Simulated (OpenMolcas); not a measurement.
**H2 (SMILES [H][H]) at 6 levels**

Aim: a comparison of 6 runs (HF/STO-3G, HF/3-21G, BHLYP/aug-cc-pVTZ, M06-2X/aug-cc-pVTZ, PBE/aug-cc-pVTZ, MP2/aug-cc-pVTZ) of H2. 

Program for the calculation: OpenMolcas 26.06.

1 further run of the same task is left out (it didn't finish).

**What is known from experiment.**

H₂ is two protons held by a single σ bond made of one electron pair, and its light nuclei make zero-point motion and isotopic mass matter in almost every measured energy. Coulomb explosion imaging of a supersonic jet gives an equilibrium distance of 1.34 a.u., from a Morse fit to the measured potential [9]. This is unusually short against the accepted value of about 1.4 a.u. and is a poor test of a calculated bond length.

The strength of the bond has been measured very precisely in D₂. Laser spectroscopy of a supersonic beam gives an adiabatic ionization energy of 124745.39374 ± 0.00003 cm⁻¹ between rovibrational ground levels, and a thermochemical cycle then gives D₀ = 36748.36228 ± 0.00003 cm⁻¹ for the centroid of the N = 0 level [5]. The static well depth of D₂ is greater than D₀ by the zero-point energy, roughly 0.19 eV. The static adiabatic ionization energy lies above the measured one by roughly 0.09 eV, because the ion is more weakly bound and has less zero-point energy.

Rotation of H₂ appears in the Raman spectrum of para-enriched gas at about 3 bar and room temperature, with lines at 355 (J = 0→2), 586 (1→3), 812 (2→4) and 1032 cm⁻¹ (3→5) [6]. High in the ground-state well, the v = 11 levels of H₂ with J = 1, 3, 4 and 5 lie at 32937.7554 ± 0.0016, 33186.4791 ± 0.0016, 33380.1025 ± 0.0033 and 33615.5371 ± 0.0018 cm⁻¹ above v = 0, J = 0; they were extracted from two-photon EF–X transitions using known EF level energies [7]. They test the anharmonic part of the potential, not a harmonic frequency.

Electronic excitation weakens the bond. In VUV absorption of D₂, the B state has its v = 0 and v = 1 levels (J = 0) at 90633.47 and 91575.79 cm⁻¹ above the ground level, each ± 0.03 cm⁻¹ [4], a much smaller vibrational spacing than in the ground state. The C ¹Πᵤ⁻ level with v = 0, J = 1 lies at 99424.672 ± 0.006 cm⁻¹, an earlier laser value quoted in [4]. The Q(1) line of the D–X (0,0) band of D₂ is at 113162.66 ± 0.06 cm⁻¹ [8].

Electron energy loss shows broader envelopes. Fits averaged over beam energies of 14–25 keV put the main excitation peak at 12.67 ± 0.02 eV in H₂ and 12.80 ± 0.04 eV in D₂, for gas at about 30 K [2]. A fit with three excitation peaks at 18.6 keV, on gas with 96 % D₂, gives 11.793 ± 0.020, 12.730 ± 0.005 and 14.875 ± 0.011 eV [3]. The two D₂ values near 12.8 eV are not the same quantity: the first is the only excitation peak in its fit, the second is one of three.

The closed shell interacts only weakly with rare gases. At room temperature, the second virial coefficient of the deuteron shielding of dilute D₂, after subtraction of an estimated bulk susceptibility term, is −0.55 ± 0.20 in He, 0.27 ± 0.09 in Ne and −3.78 ± 0.62 ppm mL/mol in Ar [1]. The Ne value is a small difference of two large terms and is opposite in sign to the calculated −0.38 ppm mL/mol, so its sign is not secure.

Sources

[1] "Weak intermolecular interactions in gas-phase NMR" (2011, arXiv:1107.5261)
[2] "Electron scattering on hydrogen and deuterium molecules at 14-25 keV by the "Troitsk nu-mass" experiment" (2016, arXiv:1603.04243)
[3] "Precision measurement of the electron energy-loss function in tritium and deuterium gas for the KATRIN experiment" (2021, arXiv:2105.06930)
[4] "VUV Fourier-transform absorption study of the Lyman and Werner bands in D2" (2012, arXiv:1204.3024)
[5] "Improved Ionization and Dissociation Energies of the Deuterium Molecule" (2022, arXiv:2202.00532)
[6] "Reconversion of Parahydrogen Gas in Surfactant-Coated Glass NMR Tubes" (2023, doi:10.3390/molecules28052329)
[7] "Precision measurements and test of molecular theory in highly excited vibrational states of H2 (v = 11)" (2016, doi:10.1007/s00340-016-6570-1)
[8] "VUV Spectroscopic Study of the D^1\Pi State of Molecular Deuterium" (2013, arXiv:1301.0415)
[9] "Determination of the He-He, Ne-Ne, Ar-Ar, and H$_{2}$ interaction potential by wave function imaging" (2018, arXiv:1802.02787)

This is context; the session makes no direct comparison.

**1. The structure to begin with**

The species is H2 (2 atoms), meant as a singlet with charge 0. As SMILES, `[H][H]`. The coordinates come from a PBE0-D4/def2-TZVP relaxation.

Bond lengths: H1–H2 0.746 Å.

**2. Energy and gradient at HF/STO-3G (run 1)**

run.input reads:

```
* H2 Hartree-Fock
&GATEWAY
BasLib=$CurrDir
Coord
2
angstrom
H        0.319300      -0.099200       0.165500
H       -0.319300       0.099200      -0.165500
Basis=STO-3G
Group=NoSym
&SEWARD
&SCF
Thresholds=1e-10 1e-07 1e-07 1e-05
PrOrbitals=1 2
&ALASKA
```

The basis set STO-3G is read from a file made from the Basis Set Exchange's data (not shown).

Launch:

```bash
$ export MOLCAS_MEM=1860
$ pymolcas run.input > run.log
```

The program printed:

```text
--- Start Module: gateway ---
[...]
--- Stop Module: gateway /rc=_RC_ALL_IS_WELL_ ---
[...]
      Basis functions            2
[...]
--- Start Module: scf ---
[...]
       Convergence after   2 Iterations
[...]
::    Total SCF energy                                 -1.1164055685
[...]
      Total spin, S                                     0.0000000000
[...]
      Total electronic charge=    2.000000
      Total            charge=    0.000000
[...]
      Dipole Moment (debye):
      Origin of the operator (angstrom)=   -0.0000    0.0000   -0.0000
                   X=  5.6299E-17               Y=  1.6364E-17               Z= -1.6650E-19           Total=  5.8630E-17
      Quadrupole Moment (debye*angstrom):
[...]
--- Stop Module: scf /rc=_RC_ALL_IS_WELL_ ---
--- Start Module: alaska ---
[...]
 *              Molecular gradients               *
 **************************************************
  Irreducible representation: a
 ------------------------------------------------------------------------------------------
                              X                       Y                       Z
 ------------------------------------------------------------------------------------------
  H1                2.84173719515592E-02   -8.82869808203784E-03    1.47293299654965E-02
  H2               -2.84173719515592E-02    8.82869808203790E-03   -1.47293299654965E-02
 ------------------------------------------------------------------------------------------
--- Stop Module: alaska /rc=_RC_ALL_IS_WELL_ ---
[...]
```

Run time: 1.6 s. Hardware: 1 thread of Arm Neoverse V1, shared host; peak memory 0.37 GiB.

**3. Energy and gradient at HF/3-21G (run 2)**

run.input reads:

```
&GATEWAY
  BASLIB=$CurrDir
  COORD
  2
  angstrom
  H        0.319300      -0.099200       0.165500
  H       -0.319300       0.099200      -0.165500
  BASIS=3-21G
  GROUP=NoSym

&SEWARD

&SCF
  THRESHOLDS=1e-10 1e-07 1e-07 1e-05
  PRORBITALS=0

&ALASKA
```

The basis set 3-21G is read from a file made from the Basis Set Exchange's data (not shown).

Launch:

```bash
$ export MOLCAS_MEM=1860
$ pymolcas run.input > run.log
```

The program printed:

```text
--- Start Module: gateway ---
[...]
--- Stop Module: gateway /rc=_RC_ALL_IS_WELL_ ---
[...]
      Basis functions            4
[...]
--- Start Module: scf ---
[...]
       Convergence after   5 Iterations
[...]
::    Total SCF energy                                 -1.1228673743
[...]
      Total spin, S                                     0.0000000000
[...]
      Total electronic charge=    2.000000
      Total            charge=    0.000000
[...]
      Dipole Moment (debye):
      Origin of the operator (angstrom)=   -0.0000    0.0000   -0.0000
                   X= -5.3870E-16               Y=  2.0666E-16               Z= -2.6576E-16           Total=  6.3524E-16
      Quadrupole Moment (debye*angstrom):
[...]
--- Stop Module: scf /rc=_RC_ALL_IS_WELL_ ---
--- Start Module: alaska ---
[...]
 *              Molecular gradients               *
 **************************************************
  Irreducible representation: a
 ------------------------------------------------------------------------------------------
                              X                       Y                       Z
 ------------------------------------------------------------------------------------------
  H1                7.30989499510354E-03   -2.27103533828464E-03    3.78887448070658E-03
  H2               -7.30989499510354E-03    2.27103533828464E-03   -3.78887448070669E-03
 ------------------------------------------------------------------------------------------
--- Stop Module: alaska /rc=_RC_ALL_IS_WELL_ ---
[...]
```

Run time: 1.6 s. Hardware: 1 thread of Arm Neoverse V1, shared host; peak memory 0.37 GiB.

Runs 3 to 5 aren't shown in full; the table further down has their settings and results.

**4. The energy at MP2/aug-cc-pVTZ (run 6)**

calc.input reads:

```
&GATEWAY
  BasLib=$CurrDir
  Coord
  2
  angstrom
  H        0.319300      -0.099200       0.165500
  H       -0.319300       0.099200      -0.165500
  Basis=aug-cc-pVTZ
  Group=NoSym

&SEWARD

&SCF
  Thresholds=1e-10 1e-07 1e-07 1e-05
  PrOrbitals=1 1

&MBPT2
  Frozen=0
```

The basis set aug-cc-pVTZ is read from a file made from the Basis Set Exchange's data (not shown).

Launch:

```bash
$ export MOLCAS_MEM=1860
$ pymolcas calc.input > calc.log
```

The program printed:

```text
--- Start Module: gateway ---
[...]
--- Stop Module: gateway /rc=_RC_ALL_IS_WELL_ ---
[...]
      Basis functions           46
[...]
--- Start Module: scf ---
[...]
       Convergence after   7 Iterations
[...]
::    Total SCF energy                                 -1.1329601366
[...]
      Total spin, S                                     0.0000000000
[...]
      Total electronic charge=    2.000000
      Total            charge=   -0.000000
[...]
      Dipole Moment (debye):
      Origin of the operator (angstrom)=   -0.0000    0.0000   -0.0000
                   X= -5.3603E-14               Y=  1.6274E-14               Z= -2.6465E-14           Total=  6.1956E-14
      Quadrupole Moment (debye*angstrom):
[...]
--- Stop Module: scf /rc=_RC_ALL_IS_WELL_ ---
--- Start Module: mbpt2 ---
[...]
WARNING!
Default frozen orbitals as non valence orbitals is overwritten by user input.
Default values:   0
[...]
       Reference weight ( Cref**2 )         =        0.98974
::    Total MBPT2 energy                               -1.1649713527
[...]
      Total MBPT2 calculations                           0.05      0.04
--- Stop Module: mbpt2 /rc=_RC_ALL_IS_WELL_ ---
[...]
```

Run time: 1.8 s. Hardware: 1 thread of Arm Neoverse V1, shared host; peak memory 0.38 GiB.

**5. All runs side by side**

```tsv
run	level	integration grid	task	energy (Eh)	dipole moment (D) of the reference	HOMO energy (eV)	LUMO energy (eV)	wall time
1	HF/STO-3G	–	gradient	-1.116406	0.00	-15.67	18.09	1.6 s
2	HF/3-21G	–	gradient	-1.122867	0.00	-16.08	7.14	1.6 s
3	BHLYP/aug-cc-pVTZ	UltraFine	gradient	-1.170063	0.00	-13.59	0.84	4.2 s
4	M06-2X/aug-cc-pVTZ	UltraFine	gradient	-1.168850	0.00	-13.47	0.55	4.8 s
5	PBE/aug-cc-pVTZ	UltraFine	gradient	-1.166149	0.00	-10.35	0.27	4.2 s
6	MP2/aug-cc-pVTZ	–	energy	-1.164971	0.00	-16.13	1.43	1.8 s
```

**6. Results**

| quantity | value |
| --- | --- |
| run 6: total energy | -1.16497 Eh |
| run 6: dipole moment (mean-field density) | 0.00 D |
| run 6: HOMO energy (Hartree–Fock orbitals) | -16.13 eV |
| run 6: LUMO energy (Hartree–Fock orbitals) | 1.43 eV |
| run 6: HOMO–LUMO gap (Hartree–Fock orbitals) | 17.56 eV |
| run 6: correlation energy | -32.0 mEh |

In words: Over runs 1, 2, 3, 4, 5 the HOMO–LUMO gap runs from 10.62 eV (PBE/aug-cc-pVTZ) to 33.77 eV (HF/STO-3G). The two ends differ in method and basis. Totals of different functionals can't be ranked against each other. In run 1 the basis is minimal, so the values are rough. All runs together took 18 s, the longest 4.8 s.
